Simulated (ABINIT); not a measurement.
A calculation with ABINIT 10.8.3 (patched build) of CeC (native input, structure typed inline):

File run.abi:

```
pp_dirpath "./"
pseudos "Ce.GGA_PBE-JTH.xml, C.GGA_PBE-JTH.xml"

acell 6.9379329136 6.9379329136 6.9379329136
rprim
     0.0000000000     0.7071067812     0.7071067812
     0.7071067812     0.0000000000     0.7071067812
     0.7071067812     0.7071067812     0.0000000000
ntypat 2
znucl 58 6
natom 2
typat 1 2
xred
     0.0000000000     0.0000000000     0.0000000000
     0.5000000000     0.5000000000     0.5000000000

ecut 20.0
pawecutdg 40.0
pawxcdev 0

kptopt 1
ngkpt 9 9 9
nshiftk 1
shiftk 0.0 0.0 0.0

ixc 11

nband 16
occopt 3
tsmear 0.00183747

nsppol 2
spinat
     0.0000000000     0.0000000000     1.0000000000
     0.0000000000     0.0000000000     0.0000000000

nstep 100
tolvrs 1.0e-9

iomode 3
prtwf 0
prtden 0
prteig 0
prtebands 0
enunit 2
```

Potentials or basis: JTH PAW PBE v2.0.

The run is started by

```console
$ abinit run.abi > log 2>&1
```

The cell comes from a database or a generator and needn't be the stable form of this composition.

Question: Write the same calculation in another form: ASE script, structure typed inline.

Answer: As run:

File run.py:

```python
import json, os
import numpy as np
from ase.units import GPa
from ase.calculators.abinit import Abinit, AbinitProfile
from ase import Atoms

atoms = Atoms(['Ce', 'C'],
              cell=[[0.0, 2.596069, 2.596069], [2.596069, 0.0, 2.596069], [2.596069, 2.596069, 0.0]],
              scaled_positions=[[0.0, 0.0, 0.0], [0.5, 0.5, 0.5]],
              pbc=True)
atoms.set_initial_magnetic_moments([1.0, 0.0])

profile = AbinitProfile(command='abinit', pp_paths=[os.path.abspath('pseudos')])
params = dict(
    pps='pawxml', xc='PBE',
    ecut=544.2277,
    pawecutdg=1088.4554,
    pawxcdev=0,
    kptopt=1,
    ngkpt=[9, 9, 9],
    nshiftk=1,
    shiftk=[0.0, 0.0, 0.0],
    ixc=11,
    nband=16,
    occopt=3,
    tsmear=0.05,
    nstep=100,
    tolvrs=1e-09,
    prtwf=0,
    prtden=0,
)

atoms.calc = Abinit(profile=profile, directory='run', **params)
energy = atoms.get_potential_energy()
forces = atoms.get_forces()
stress = atoms.get_stress()
print(f'energy {energy:.6f} eV')
print('forces (eV/A)')
print(np.round(forces, 5))
print('stress (GPa, Voigt, tension positive)', np.round(stress / GPa, 4))
json.dump(dict(energy=energy, forces=forces.tolist(), stress=stress.tolist(), cell=atoms.cell.tolist(), frac=atoms.get_scaled_positions(wrap=False).tolist()), open('results.json', 'w'))
```

Potentials or basis: JTH PAW PBE v2.0.

The run is started by

```sh
$ python run.py
```

Both were run:

|  | native input, structure typed inline | ASE script, structure typed inline |
| --- | --- | --- |
| Pressure | 1.1 GPa | 1.1 GPa |
| Band gap on the k mesh | none (metal or under the smearing width) | none (metal or under the smearing width) |
| Net moment | 0.00 μB per cell | 0.00 μB per cell |
| Valence electrons inside the program's atomic spheres | Ce 9.02; C 2.31 | Ce 9.02; C 2.31 |

Keys that steer only the numerical path or the files written may differ.

Caveat: the magnetic or orbital state may not be the lowest; small starting moments can end in a higher magnetic state in this program; spin-orbit coupling is left out, which moves the levels of the heavy elements; without U or exact exchange the f levels are misplaced, which can close gaps and shift moments and volumes.

Two timed runs behind this (PBE single point; inputs of 2 atoms) needed 2.3 min of wall time each, on one thread of Arm Neoverse V2. The hosts were shared with other jobs.
